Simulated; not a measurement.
# Ni2Ge: biaxial against axial strain, part 2 of 2

The task, for Ni2Ge: map the energy over biaxial and axial strain.

DFT PBEsol, scalar-relativistic, plane waves, PAW. Earlier steps stand in the parts before.

## 12. Point p = -0.080, q = -0.040

Input file input.yaml:

```yaml
crystal:
  lattice:
    - [3.6542058112, 0.0, 0.0]
    - [-1.8271029056, 3.1646350632, 0.0]
    - [0.0, 0.0, 4.8134970499]
  atoms:
    - { symbol: Ni, position: [0.6666666667, 0.3333333333, 0.25] }
    - { symbol: Ni, position: [0.3333333333, 0.6666666667, 0.75] }
    - { symbol: Ni, position: [0.0, 0.0, 0.0] }
    - { symbol: Ni, position: [0.0, 0.0, 0.5] }
    - { symbol: Ge, position: [0.6666666667, 0.3333333333, 0.75] }
    - { symbol: Ge, position: [0.3333333333, 0.6666666667, 0.25] }
basis:
  ecutwfc: 420
kpoints:
  mp_grid: { grid: [12, 12, 10] }
hamiltonian:
  xc: pbesol
scf:
  occupations: { method: gaussian, width: 0.15 }
output:
  forces: true
  stress: true
  eigenvalues: true
```

Run with:

```bash
> dft run input.yaml --threads 2 --pin off --max-ram 5120MiB --backend cpu --events-out ev --progress --plain --runs-dir out
```

The program printed, cut to the lines that bear on the results:

```text
Warning: RAYON_NUM_THREADS=2 ignored (pool sized by the plan → 2); use --threads N
[...]
Pseudopotentials: kind: paw
Pseudopotential: Ni, paw, valence charge 18, recommended cutoff 420 eV (normal), Ni.paw
Pseudopotential: Ge, paw, valence charge 14, recommended cutoff 420 eV (normal), Ge.paw
Functional definition: PBEsol
[...]
Crystal: 6 atoms, lattice volume = 55.664 Å³
Basis set: ecut = 420 eV, 1061 PW (Γ), exchange–correlation on 50×50×72 points (8 copies of the dense FFT grid, shifted against one another)
Bands: 60, of which v1, the nominal top of the filled ones, is band 50 counted from 1 (49 counted from 0)
Symmetry: 24 space group operations
Space group: P63/mmc (ITA 194), of the structure as read, at distance tolerance 3.8e-5 Å
k-points: 114 of 1440
[...]
SCF iter   1: F=—  HF=-31726.460725 eV  |F-HF|=—  |Δ(HF+E_count)|=         —  Δρ=2.55e-2  dr2=1.97e-1  ethr=1.77e-3  ⟨swp⟩=5.2  Hψ=22363  notcnv=0  defer=64
[...]
SCF iter   9: F=-31726.425745 eV  HF=-31726.425745 eV  |F-HF|=1.23e-9  |Δ(HF+E_count)|=   1.17e-8  Δρ=1.90e-6  dr2=1.93e-9  ethr=1.00e-10  ⟨swp⟩=4.0  Hψ=23668  notcnv=0
[...]
SCF converged after 9 iterations
Free energy (F): -31726.425745 eV
[...]
E sigma→0 (E₀):  -31726.409018 eV
Entropy (-TS):   -0.033454 eV (-5.576 meV/atom)
Fermi energy:    23.444253 eV
[...]
--- Forces (eV/Å), atoms counted from 1 ---
  atom   1  Ni    -0.00000000     0.00000000     0.00000000
  atom   2  Ni     0.00000000    -0.00000000     0.00000000
  atom   3  Ni    -0.00000000     0.00000000     0.00000000
  atom   4  Ni    -0.00000000     0.00000000     0.00000000
  atom   5  Ge     0.00000000     0.00000000     0.00000000
  atom   6  Ge    -0.00000000    -0.00000000     0.00000000
[...]
--- Stress (GPa, compression-positive) ---
       81.995674       0.000000       0.000000
        0.000000      81.995674       0.000000
        0.000000       0.000000      51.155224
  P = ⅓ Tr σ = 71.7155 GPa (717.155 kbar)
--- Band table (eV; the first three rows and the last of 114) ---
[...]
```

Wall time 16 s (2 threads of Arm Neoverse V1, shared host); peak memory 0.56 GiB.

## 13. Point p = -0.080, q = 0.040

input.yaml: that of step 12 with these lines changed.

```diff
@@ -4,3 +4,3 @@
     - [-1.8271029056, 3.1646350632, 0.0]
-    - [0.0, 0.0, 4.8134970499]
+    - [0.0, 0.0, 5.2146218041]
   atoms:
```

Run with:

```bash
> dft run input.yaml --threads 2 --pin off --max-ram 5120MiB --backend cpu --events-out ev --progress --plain --runs-dir out
```

The program printed, cut to the lines that bear on the results:

```text
[...]
SCF converged after 8 iterations
Free energy (F): -31727.303618 eV
[...]
E sigma→0 (E₀):  -31727.287069 eV
Entropy (-TS):   -0.033099 eV (-5.517 meV/atom)
Fermi energy:    21.232179 eV
[...]
--- Forces (eV/Å), atoms counted from 1 ---
  atom   1  Ni    -0.00000000     0.00000000     0.00000000
  atom   2  Ni    -0.00000000    -0.00000000    -0.00000000
  atom   3  Ni     0.00000000     0.00000000    -0.00000000
  atom   4  Ni     0.00000000     0.00000000     0.00000000
  atom   5  Ge     0.00000000     0.00000000     0.00000000
  atom   6  Ge    -0.00000000    -0.00000000    -0.00000000
[...]
--- Stress (GPa, compression-positive) ---
       58.548195       0.000000       0.000000
        0.000000      58.548195       0.000000
        0.000000       0.000000      13.988914
  P = ⅓ Tr σ = 43.6951 GPa (436.951 kbar)
--- Band table (eV; the first three rows and the last of 114) ---
[...]
```

Run time: 14 s. Hardware: 2 threads of Arm Neoverse V1, shared host; peak memory 0.57 GiB.

## 14. Point p = -0.040, q = -0.080

input.yaml: that of step 13 with these lines changed.

```diff
@@ -2,5 +2,5 @@
   lattice:
-    - [3.6542058112, 0.0, 0.0]
-    - [-1.8271029056, 3.1646350632, 0.0]
-    - [0.0, 0.0, 5.2146218041]
+    - [3.8130843247, 0.0, 0.0]
+    - [-1.9065421623, 3.302227892, 0.0]
+    - [0.0, 0.0, 4.6129346728]
   atoms:
```

Run with:

```bash
> dft run input.yaml --threads 2 --pin off --max-ram 5120MiB --backend cpu --events-out ev --progress --plain --runs-dir out
```

The program printed, cut to the lines that bear on the results:

```text
[...]
SCF converged after 8 iterations
Free energy (F): -31727.496150 eV
[...]
E sigma→0 (E₀):  -31727.479656 eV
Entropy (-TS):   -0.032989 eV (-5.498 meV/atom)
Fermi energy:    22.321200 eV
[...]
--- Forces (eV/Å), atoms counted from 1 ---
  atom   1  Ni     0.00000000     0.00000000     0.00000000
  atom   2  Ni    -0.00000000    -0.00000000     0.00000000
  atom   3  Ni     0.00000000    -0.00000000     0.00000000
  atom   4  Ni    -0.00000000    -0.00000000     0.00000000
  atom   5  Ge    -0.00000000     0.00000000     0.00000000
  atom   6  Ge     0.00000000    -0.00000000     0.00000000
[...]
--- Stress (GPa, compression-positive) ---
       44.471253       0.000000       0.000000
        0.000000      44.471253       0.000000
        0.000000       0.000000      58.042099
  P = ⅓ Tr σ = 48.9949 GPa (489.949 kbar)
--- Band table (eV; the first three rows and the last of 114) ---
[...]
```

Run time: 14 s. Hardware: 2 threads of Arm Neoverse V1, shared host; peak memory 0.57 GiB.

## 15. At p = -0.040, q = 0.000

input.yaml: that of step 14 with these lines changed.

```diff
@@ -4,3 +4,3 @@
     - [-1.9065421623, 3.302227892, 0.0]
-    - [0.0, 0.0, 4.6129346728]
+    - [0.0, 0.0, 5.014059427]
   atoms:
```

Run with:

```bash
> dft run input.yaml --threads 2 --pin off --max-ram 5120MiB --backend cpu --events-out ev --progress --plain --runs-dir out
```

The program printed, cut to the lines that bear on the results:

```text
[...]
SCF converged after 8 iterations
Free energy (F): -31728.493080 eV
[...]
E sigma→0 (E₀):  -31728.473576 eV
Entropy (-TS):   -0.039008 eV (-6.501 meV/atom)
Fermi energy:    20.150679 eV
[...]
--- Forces (eV/Å), atoms counted from 1 ---
  atom   1  Ni    -0.00000000    -0.00000000    -0.00000000
  atom   2  Ni     0.00000000     0.00000000     0.00000000
  atom   3  Ni     0.00000000    -0.00000000     0.00000000
  atom   4  Ni     0.00000000     0.00000000     0.00000000
  atom   5  Ge    -0.00000000    -0.00000000    -0.00000000
  atom   6  Ge     0.00000000     0.00000000     0.00000000
[...]
--- Stress (GPa, compression-positive) ---
       27.048238       0.000000       0.000000
        0.000000      27.048238       0.000000
        0.000000       0.000000      11.443731
  P = ⅓ Tr σ = 21.8467 GPa (218.467 kbar)
--- Band table (eV; the first three rows and the last of 114) ---
[...]
```

It took 16 s on 2 threads of Arm Neoverse V1, shared host; peak memory 0.59 GiB.

## 16. Point p = -0.040, q = 0.080

input.yaml: that of step 15 with these lines changed.

```diff
@@ -4,3 +4,3 @@
     - [-1.9065421623, 3.302227892, 0.0]
-    - [0.0, 0.0, 5.014059427]
+    - [0.0, 0.0, 5.4151841812]
   atoms:
```

Run with:

```bash
> dft run input.yaml --threads 2 --pin off --max-ram 5120MiB --backend cpu --events-out ev --progress --plain --runs-dir out
```

The program printed, cut to the lines that bear on the results:

```text
Warning: RAYON_NUM_THREADS=2 ignored (pool sized by the plan → 2); use --threads N
[...]
Pseudopotentials: kind: paw
Pseudopotential: Ni, paw, valence charge 18, recommended cutoff 420 eV (normal), Ni.paw
Pseudopotential: Ge, paw, valence charge 14, recommended cutoff 420 eV (normal), Ge.paw
Functional definition: PBEsol
[...]
Crystal: 6 atoms, lattice volume = 68.186 Å³
Basis set: ecut = 420 eV, 1327 PW (Γ), exchange–correlation on 54×54×80 points (8 copies of the dense FFT grid, shifted against one another)
Bands: 60, of which v1, the nominal top of the filled ones, is band 50 counted from 1 (49 counted from 0)
Symmetry: 24 space group operations
Space group: P63/mmc (ITA 194), of the structure as read, at distance tolerance 4.1e-5 Å
k-points: 114 of 1440
[...]
SCF iter   1: F=—  HF=-31728.517949 eV  |F-HF|=—  |Δ(HF+E_count)|=         —  Δρ=2.39e-2  dr2=2.11e-1  ethr=1.77e-3  ⟨swp⟩=5.4  Hψ=21192  notcnv=0  defer=90
[...]
SCF iter   8: F=-31728.484289 eV  HF=-31728.484289 eV  |F-HF|=6.14e-8  |Δ(HF+E_count)|=   8.03e-8  Δρ=9.99e-6  dr2=6.00e-8  ethr=1.00e-10  ⟨swp⟩=8.5  Hψ=28613  notcnv=0
[...]
SCF converged after 8 iterations
Free energy (F): -31728.484289 eV
[...]
E sigma→0 (E₀):  -31728.464706 eV
Entropy (-TS):   -0.039165 eV (-6.528 meV/atom)
Fermi energy:    18.265530 eV
[...]
--- Forces (eV/Å), atoms counted from 1 ---
  atom   1  Ni     0.00000000     0.00000000    -0.00000000
  atom   2  Ni    -0.00000000     0.00000000     0.00000000
  atom   3  Ni     0.00000000     0.00000000    -0.00000000
  atom   4  Ni     0.00000000     0.00000000     0.00000000
  atom   5  Ge     0.00000000    -0.00000000    -0.00000000
  atom   6  Ge    -0.00000000     0.00000000     0.00000000
[...]
--- Stress (GPa, compression-positive) ---
       14.518267      -0.000000       0.000000
       -0.000000      14.518267       0.000000
        0.000000       0.000000      -9.295560
  P = ⅓ Tr σ = 6.5803 GPa (65.803 kbar)
--- Band table (eV; the first three rows and the last of 114) ---
[...]
```

Run time: 16 s. Hardware: 2 threads of Arm Neoverse V1, shared host; peak memory 0.61 GiB.

## 17. At p = 0.000, q = -0.040

input.yaml: that of step 16 with these lines changed.

```diff
@@ -2,5 +2,5 @@
   lattice:
-    - [3.8130843247, 0.0, 0.0]
-    - [-1.9065421623, 3.302227892, 0.0]
-    - [0.0, 0.0, 5.4151841812]
+    - [3.9719628383, 0.0, 0.0]
+    - [-1.9859814191, 3.4398207208, 0.0]
+    - [0.0, 0.0, 4.8134970499]
   atoms:
```

Run with:

```bash
> dft run input.yaml --threads 2 --pin off --max-ram 5120MiB --backend cpu --events-out ev --progress --plain --runs-dir out
```

The program printed, cut to the lines that bear on the results:

```text
Warning: RAYON_NUM_THREADS=2 ignored (pool sized by the plan → 2); use --threads N
[...]
Pseudopotentials: kind: paw
Pseudopotential: Ni, paw, valence charge 18, recommended cutoff 420 eV (normal), Ni.paw
Pseudopotential: Ge, paw, valence charge 14, recommended cutoff 420 eV (normal), Ge.paw
Functional definition: PBEsol
[...]
Crystal: 6 atoms, lattice volume = 65.766 Å³
Basis set: ecut = 420 eV, 1289 PW (Γ), exchange–correlation on 54×54×72 points (8 copies of the dense FFT grid, shifted against one another)
Bands: 60, of which v1, the nominal top of the filled ones, is band 50 counted from 1 (49 counted from 0)
Symmetry: 24 space group operations
Space group: P63/mmc (ITA 194), of the structure as read, at distance tolerance 4.0e-5 Å
k-points: 114 of 1440
[...]
SCF iter   1: F=—  HF=-31728.809268 eV  |F-HF|=—  |Δ(HF+E_count)|=         —  Δρ=2.21e-2  dr2=1.79e-1  ethr=1.77e-3  ⟨swp⟩=5.5  Hψ=21792  notcnv=0  defer=76
[...]
SCF iter   8: F=-31728.779605 eV  HF=-31728.779605 eV  |F-HF|=3.43e-8  |Δ(HF+E_count)|=   7.26e-8  Δρ=7.67e-6  dr2=3.44e-8  ethr=1.00e-10  ⟨swp⟩=8.6  Hψ=29007  notcnv=0
[...]
SCF converged after 8 iterations
Free energy (F): -31728.779605 eV
[...]
E sigma→0 (E₀):  -31728.759993 eV
Entropy (-TS):   -0.039225 eV (-6.537 meV/atom)
Fermi energy:    19.196622 eV
[...]
--- Forces (eV/Å), atoms counted from 1 ---
  atom   1  Ni    -0.00000000     0.00000000     0.00000000
  atom   2  Ni     0.00000000    -0.00000000     0.00000000
  atom   3  Ni     0.00000000     0.00000000     0.00000000
  atom   4  Ni     0.00000000     0.00000000     0.00000000
  atom   5  Ge    -0.00000000     0.00000000     0.00000000
  atom   6  Ge     0.00000000    -0.00000000     0.00000000
[...]
--- Stress (GPa, compression-positive) ---
        4.956305      -0.000000       0.000000
        0.000000       4.956305       0.000000
        0.000000       0.000000      16.206279
  P = ⅓ Tr σ = 8.7063 GPa (87.063 kbar)
--- Band table (eV; the first three rows and the last of 114) ---
[...]
```

It took 17 s on 2 threads of Arm Neoverse V1, shared host; peak memory 0.6 GiB.

## 18. The scan collected

Energy above the undisturbed cell in meV/atom; points alike by symmetry are filled in, and a dash was not computed:

```
 p \ q  -0.080  -0.040  0.000  0.040  0.080
-0.080   573.4   413.8  318.6  267.5  247.8
-0.040   235.4       –   69.3      –   70.8
 0.000   100.5    21.5    0.0      –   55.3
 0.040       –       –      –      –      –
 0.080   195.9       –  184.0      –  309.6
```

Pressure in GPa:

```
 p \ q  -0.080  -0.040  0.000  0.040  0.080
-0.080    92.2    71.7   56.0   43.7   34.0
-0.040    49.0       –   21.8      –    6.6
 0.000    20.9     8.7    0.0      –  -10.6
 0.040       –       –      –      –      –
 0.080    -8.0       –  -21.2      –  -26.6
```

## 19. Results

What follows sums up all 2 parts.

| quantity | value |
| --- | --- |
| highest point | 573.4 meV/atom at (p, q) = (-0.080, -0.080) |
| lowest point away from the origin | 21.5 meV/atom at (0.000, -0.040) |

No computed point lies below the origin. At |p| = |q| = 0.080, points where p and q have the same sign cost 441.5 meV/atom on average, those of opposite sign 221.9: stretching in the plane is cheaper with a contraction along z. Spin polarisation is off in the runs that give these values; a magnetic solution could lie lower.
